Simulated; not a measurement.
# C7H16O: a spread of methods and bases, part 2 of 2

Gaussian basis; the settings change from run to run. Earlier steps stand in the parts before.

## Step 8: revPBE0/aug-cc-pVDZ

This run has multiplicity 3, atoms shaken by 0.03 Å, density fitting with def2-universal-jkfit, D3(BJ) with three-body dispersion.

The input, in.yaml:

```yaml
crystal:
  periodic: [false, false, false]
  atoms:
    - {symbol: C, position_ang: [-1.761926, -2.480785, 1.600633]}
    - {symbol: C, position_ang: [-1.069766, -1.568317, 0.645154]}
    - {symbol: C, position_ang: [0.113067, -0.967478, 1.220172]}
    - {symbol: C, position_ang: [0.879242, -0.077432, 0.260386]}
    - {symbol: C, position_ang: [0.145711, 1.138302, -0.178490]}
    - {symbol: O, position_ang: [-0.331059, 1.851881, 0.930988]}
    - {symbol: C, position_ang: [0.915949, 2.013229, -1.135602]}
    - {symbol: C, position_ang: [1.317896, 1.438471, -2.517635]}
    - {symbol: H, position_ang: [-1.109100, -3.312609, 1.906578]}
    - {symbol: H, position_ang: [-2.048984, -2.010060, 2.587443]}
    - {symbol: H, position_ang: [-2.696427, -2.993804, 1.259048]}
    - {symbol: H, position_ang: [-0.835865, -2.143357, -0.214765]}
    - {symbol: H, position_ang: [-1.830935, -0.787546, 0.406356]}
    - {symbol: H, position_ang: [0.861771, -1.780009, 1.550183]}
    - {symbol: H, position_ang: [-0.111445, -0.389611, 2.098300]}
    - {symbol: H, position_ang: [1.806856, 0.243923, 0.735944]}
    - {symbol: H, position_ang: [1.207268, -0.652361, -0.582042]}
    - {symbol: H, position_ang: [-0.776841, 0.823163, -0.787304]}
    - {symbol: H, position_ang: [-0.773375, 2.704719, 0.685804]}
    - {symbol: H, position_ang: [0.264452, 2.901754, -1.281949]}
    - {symbol: H, position_ang: [1.800542, 2.365038, -0.612115]}
    - {symbol: H, position_ang: [1.771059, 2.170157, -3.160979]}
    - {symbol: H, position_ang: [1.997729, 0.545554, -2.306983]}
    - {symbol: H, position_ang: [0.404479, 0.986003, -2.989557]}
basis:
  gaussian: {orbitals: aug-cc-pVDZ, fitting: {mean_field: def2-universal-jkfit}}
magnetization: {spin_polarized: true, initial_magnetization: 2}
hamiltonian: {xc: {name: revPBE0}, dispersion: d3bjatm}
```

The run is started by

```sh
$ dft run in.yaml --threads 4 --pin off --events-out ev --progress --plain --max-ram 66560MiB --backend cuda --devices 0, --max-vram 37GiB
```

Log (excerpt; [...] marks lines left out):

```text
Functional definition: revPBE0
  name "revPBE0"
  cite "Zhang & Yang, Phys. Rev. Lett. 80, 890 (1998) doi:10.1103/PhysRevLett.80.890"
  cite "Adamo & Barone, J. Chem. Phys. 110, 6158 (1999) doi:10.1063/1.478522"
  cite "Perdew, Burke & Ernzerhof, Phys. Rev. Lett. 77, 3865 (1996) doi:10.1103/PhysRevLett.77.3865"
[...]
890 factors; integrals over basis functions are off by at most 2.5e-1 eV
[...]
mean field -9558.18213640 eV, -351.2567147441 hartree, gradient 3.7e-5 eV, S^2 2.005692; 7 other end points of the search recorded, 0 dependent functions left out
reference -9558.18224660 eV, -351.2567187941 hartree; 34, 32 occupied and 294, 296 virtual orbitals, 890 factors
Total energy: -9559.35969619 eV, -351.2999892682 hartree
```

Run time: 5.5 s. Hardware: 1 × H100 (card shared with other runs) with 4 threads of AMD EPYC 7R13, shared host.

⟨S²⟩ 2.006.

## Step 9: B97M-V/def2-SVP

The input, in.yaml:

```yaml
crystal:
  periodic: [false, false, false]
  atoms:
    - {symbol: C, position_ang: [-1.788553, -2.543481, 1.642902]}
    - {symbol: C, position_ang: [-1.128159, -1.586361, 0.665780]}
    - {symbol: C, position_ang: [0.137426, -0.960230, 1.230013]}
    - {symbol: C, position_ang: [0.889662, -0.068870, 0.251472]}
    - {symbol: C, position_ang: [0.112261, 1.146124, -0.218013]}
    - {symbol: O, position_ang: [-0.285737, 1.853839, 0.946093]}
    - {symbol: C, position_ang: [0.918577, 2.045232, -1.144679]}
    - {symbol: C, position_ang: [1.285319, 1.405444, -2.472848]}
    - {symbol: H, position_ang: [-1.115434, -3.364451, 1.906363]}
    - {symbol: H, position_ang: [-2.058657, -2.030571, 2.570225]}
    - {symbol: H, position_ang: [-2.699548, -2.980613, 1.227319]}
    - {symbol: H, position_ang: [-0.889668, -2.115850, -0.265013]}
    - {symbol: H, position_ang: [-1.839854, -0.799306, 0.396334]}
    - {symbol: H, position_ang: [0.811158, -1.759991, 1.559026]}
    - {symbol: H, position_ang: [-0.113683, -0.380050, 2.122742]}
    - {symbol: H, position_ang: [1.815901, 0.285105, 0.718700]}
    - {symbol: H, position_ang: [1.179391, -0.655729, -0.626158]}
    - {symbol: H, position_ang: [-0.782103, 0.807167, -0.765471]}
    - {symbol: H, position_ang: [-0.733618, 2.657439, 0.670501]}
    - {symbol: H, position_ang: [0.326638, 2.949572, -1.336720]}
    - {symbol: H, position_ang: [1.818473, 2.372298, -0.612613]}
    - {symbol: H, position_ang: [1.764711, 2.128237, -3.136151]}
    - {symbol: H, position_ang: [1.977724, 0.571257, -2.343707]}
    - {symbol: H, position_ang: [0.397782, 1.023798, -2.986097]}
basis:
  gaussian: {orbitals: def2-SVP}
hamiltonian: {xc: {name: B97M-V}}
output: {forces: true}
```

The run is started by

```sh
$ dft run in.yaml --threads 4 --pin off --events-out ev --progress --plain --max-ram 66560MiB --backend cpu
```

Log (excerpt; [...] marks lines left out):

```text
Functional definition: B97M-V
  name "B97M-V"
  cite "Mardirossian & Head-Gordon, J. Chem. Phys. 142, 074111 (2015) doi:10.1063/1.4907719"
  cite "Becke, J. Chem. Phys. 107, 8554 (1997) doi:10.1063/1.475007"
  cite "Vydrov & Van Voorhis, J. Chem. Phys. 133, 244103 (2010) doi:10.1063/1.3521275"
  # Of w^i u^j: cxij and so on, Table III.
[...]
  gx(w, u) = cx00 + cx01*u + cx02*u^2 + (cx10 + cx11*u)*w
  gss(w, u) = css00 + css02*u^2 + css10*w + (css32*w^3 + css42*w^4)*u^2
  gos(w, u) = cos00 + cos01*u + cos03*u^3 + cos10*w + cos32*w^3*u^2
[...]
      + integral(e_c_pw_mod_opposite_spin*gos(b97_w_opposite, b97_u_opposite)) + vv10(b, c)
2177 factors; their error is unknown
[...]
mean field -9559.92069228 eV, -351.3206054941 hartree, gradient 8.4e-5 eV, S^2 0.000000; 0 other end points of the search recorded, 0 dependent functions left out
[...]
Atom 14 at    -0.113683    -0.380050     2.122742 Å, force    -0.022305     0.092529     0.128306 eV/Å
Atom 15 at     1.815901     0.285105     0.718700 Å, force     0.130495     0.057025     0.042527 eV/Å
Atom 16 at     1.179391    -0.655729    -0.626158 Å, force     0.059738    -0.079533    -0.118378 eV/Å
Atom 17 at    -0.782103     0.807167    -0.765471 Å, force    -0.143939    -0.082437    -0.153558 eV/Å
Atom 18 at    -0.733618     2.657439     0.670501 Å, force    -0.024764    -0.002977    -0.073357 eV/Å
Atom 19 at     0.326638     2.949572    -1.336720 Å, force    -0.070728     0.126625     0.009764 eV/Å
Atom 20 at     1.818473     2.372298    -0.612613 Å, force     0.106668     0.070587     0.098769 eV/Å
Atom 21 at     1.764711     2.128237    -3.136151 Å, force     0.059671     0.054940    -0.101714 eV/Å
Atom 22 at     1.977724     0.571257    -2.343707 Å, force     0.090980    -0.112321    -0.009651 eV/Å
Atom 23 at     0.397782     1.023798    -2.986097 Å, force    -0.101799    -0.056099    -0.077506 eV/Å
Dipole moment:    -0.043644     0.141986    -0.279427 e Å
```

It took 9.5 s on 4 threads of AMD EPYC 7R13, shared host.

Largest force 0.321 eV/Å, dipole 1.52 D.

## Step 10: revPBE/def2-SVPD

Options: atoms shaken by 0.08 Å, a point charge of -1.00 e beside it, D4 dispersion.

The input, in.yaml:

```yaml
crystal:
  periodic: [false, false, false]
  atoms:
    - {symbol: C, position_ang: [-1.818554, -2.535649, 1.758308]}
    - {symbol: C, position_ang: [-1.139439, -1.641847, 0.584955]}
    - {symbol: C, position_ang: [0.065143, -1.003344, 1.077562]}
    - {symbol: C, position_ang: [0.750745, -0.095581, 0.272301]}
    - {symbol: C, position_ang: [0.088719, 1.115459, -0.227371]}
    - {symbol: O, position_ang: [-0.421929, 1.819410, 1.029949]}
    - {symbol: C, position_ang: [0.906995, 1.961342, -1.045805]}
    - {symbol: C, position_ang: [1.224210, 1.285569, -2.513403]}
    - {symbol: H, position_ang: [-1.208700, -3.298970, 1.890792]}
    - {symbol: H, position_ang: [-2.106382, -2.035682, 2.467067]}
    - {symbol: H, position_ang: [-2.749241, -2.971896, 1.224213]}
    - {symbol: H, position_ang: [-0.854311, -2.072969, -0.365611]}
    - {symbol: H, position_ang: [-1.925061, -0.823211, 0.411350]}
    - {symbol: H, position_ang: [0.861003, -1.755480, 1.494858]}
    - {symbol: H, position_ang: [-0.161631, -0.635281, 2.037661]}
    - {symbol: H, position_ang: [1.753099, 0.369872, 0.733989]}
    - {symbol: H, position_ang: [1.221101, -0.684476, -0.547251]}
    - {symbol: H, position_ang: [-0.782416, 0.806705, -0.899194]}
    - {symbol: H, position_ang: [-0.633865, 2.794121, 0.699965]}
    - {symbol: H, position_ang: [0.287735, 2.826665, -1.227286]}
    - {symbol: H, position_ang: [1.873310, 2.395091, -0.601180]}
    - {symbol: H, position_ang: [1.867878, 2.134009, -3.047132]}
    - {symbol: H, position_ang: [2.101371, 0.611600, -2.297667]}
    - {symbol: H, position_ang: [0.435142, 1.011624, -2.943820]}
basis:
  gaussian: {orbitals: def2-SVPD, point_charges: [{charge: -1.00, position_ang: [5.411, -0.780, 0.260]}]}
hamiltonian: {xc: {name: revPBE}, dispersion: d4}
output: {forces: true}
```

The run is started by

```sh
$ dft run in.yaml --threads 4 --pin off --events-out ev --progress --plain --max-ram 66560MiB --backend cuda --devices 0, --max-vram 37GiB
```

Log:

```text
Functional definition: revPBE
  name "revPBE"
  cite "Zhang & Yang, Phys. Rev. Lett. 80, 890 (1998) doi:10.1103/PhysRevLett.80.890"
  cite "Perdew, Burke & Ernzerhof, Phys. Rev. Lett. 77, 3865 (1996) doi:10.1103/PhysRevLett.77.3865"
  parameter kappa = 1.245
  parameter beta = 0.06672455060314922
  exchange = pbe_x(kappa = kappa, mu = beta*pi^2/3)
  correlation = pbe_c(beta = beta)
2392 factors; their error is unknown
mean field evaluation 1: about -9530.8726 eV, gradient 9.8e1 eV
mean field evaluation 2: about -9465.3745 eV, gradient 1.9e2 eV
mean field evaluation 4: about -9553.6594 eV, gradient 2.0e1 eV
mean field evaluation 8: about -9554.4746 eV, gradient 3.5e-1 eV
mean field evaluation 16: about -9554.3376 eV, gradient 3.3e-3 eV
mean field -9554.33755561 eV, -351.1154290061 hartree, gradient 5.7e-5 eV, S^2 0.000000; 0 other end points of the search recorded, 0 dependent functions left out
the calculation of the forces begins
reference -9554.33763575 eV, -351.1154319513 hartree; 33, 33 occupied and 258, 258 virtual orbitals, 2392 factors
Total energy: -9556.05636174 eV, -351.1785939662 hartree
Atom 0 at    -1.818554    -2.535649     1.758308 Å, force    -0.546730    -2.483733   -12.767961 eV/Å
Atom 1 at    -1.139439    -1.641847     0.584955 Å, force    -2.981622     0.477303     1.303129 eV/Å
Atom 2 at     0.065143    -1.003344     1.077562 Å, force     1.514393    -3.230987     4.324136 eV/Å
Atom 3 at     0.750745    -0.095581     0.272301 Å, force     5.640539     2.438878    -1.801409 eV/Å
Atom 4 at     0.088719     1.115459    -0.227371 Å, force    -2.892153    -0.834751     1.579020 eV/Å
Atom 5 at    -0.421929     1.819410     1.029949 Å, force    -0.286805     2.155558    -2.425482 eV/Å
Atom 6 at     0.906995     1.961342    -1.045805 Å, force     2.440190     1.369011    -2.776272 eV/Å
Atom 7 at     1.224210     1.285569    -2.513403 Å, force    10.012620     5.380244     5.848950 eV/Å
Atom 8 at    -1.208700    -3.298970     1.890792 Å, force     3.247761    -4.062099     1.494791 eV/Å
Atom 9 at    -2.106382    -2.035682     2.467067 Å, force    -2.903871     5.987902     8.532301 eV/Å
Atom 10 at    -2.749241    -2.971896     1.224213 Å, force     0.843608     0.319055     0.885556 eV/Å
Atom 11 at    -0.854311    -2.072969    -0.365611 Å, force    -0.610149    -1.138590    -0.724868 eV/Å
Atom 12 at    -1.925061    -0.823211     0.411350 Å, force     0.750253    -0.689270    -0.301079 eV/Å
Atom 13 at     0.861003    -1.755480     1.494858 Å, force    -0.985304     0.282233    -1.094149 eV/Å
Atom 14 at    -0.161631    -0.635281     2.037661 Å, force    -0.662460     1.530415     1.798862 eV/Å
Atom 15 at     1.753099     0.369872     0.733989 Å, force    -1.663281    -1.231497    -0.176404 eV/Å
Atom 16 at     1.221101    -0.684476    -0.547251 Å, force    -0.232114     0.362654    -0.435318 eV/Å
Atom 17 at    -0.782416     0.806705    -0.899194 Å, force     0.053686     0.365101     0.746390 eV/Å
Atom 18 at    -0.633865     2.794121     0.699965 Å, force     0.517794    -2.601538     0.986149 eV/Å
Atom 19 at     0.287735     2.826665    -1.227286 Å, force    -0.473889     1.144217    -0.495889 eV/Å
Atom 20 at     1.873310     2.395091    -0.601180 Å, force    -0.901923    -0.923740    -0.187587 eV/Å
Atom 21 at     1.867878     2.134009    -3.047132 Å, force    -1.702819    -1.274806     0.349416 eV/Å
Atom 22 at     2.101371     0.611600    -2.297667 Å, force    -1.184641    -0.503566    -0.428492 eV/Å
Atom 23 at     0.435142     1.011624    -2.943820 Å, force    -6.910145    -2.867290    -4.196203 eV/Å
Dipole moment:     0.462454     0.058251    -0.331174 e Å
```

It took 3.1 s on 1 × H100 (card shared with other runs) with 4 threads of AMD EPYC 7R13, shared host.

Largest force 13.019 eV/Å, dipole 2.75 D.

## Step 11: The runs in one table

```
              level  charge  multiplicity               geometry  functions  energy (eV)   time
   r2SCAN50/cc-pVTZ       0             1  relaxed, point charge        464    -9564.354   20 s
     BLYP/6-31++G**       0             1  relaxed, point charge        248    -9564.120  4.5 s
        BLYP/STO-3G       0             1                 shaken         56    -9437.257  0.8 s
      B3LYP/cc-pVTZ       0             3                relaxed        464    -9565.428   22 s
    RPA/aug-cc-pVDZ       0             1                 shaken        328    -9540.062   11 s
  B3LYP5/def2-mTZVP       0             1                 shaken        205    -9563.135  5.5 s
revPBE0/aug-cc-pVDZ       0             3                 shaken        328    -9559.360  5.5 s
    B97M-V/def2-SVP       0             1                relaxed        192    -9559.921  9.5 s
   revPBE/def2-SVPD       0             1   shaken, point charge        291    -9556.056  3.1 s
```

## Step 12: What came out

This closing draws on all 2 parts.

```
quantity                value
    runs                    9
quickest   BLYP/STO-3G, 0.8 s
 slowest  B3LYP/cc-pVTZ, 22 s
```

What this shows: The runs differ in state or geometry as well as level, so their energies can't be set against each other. B3LYP/cc-pVTZ took 28 times as long as BLYP/STO-3G. The jobs differ in tasks and options as well as level. At the PBE0-D4/def2-TZVP geometry and in the same state, runs without warnings or point charges leave forces up to 0.32 eV/Å (B97M-V/def2-SVP), against 4.8 eV/Å where the atoms were moved.
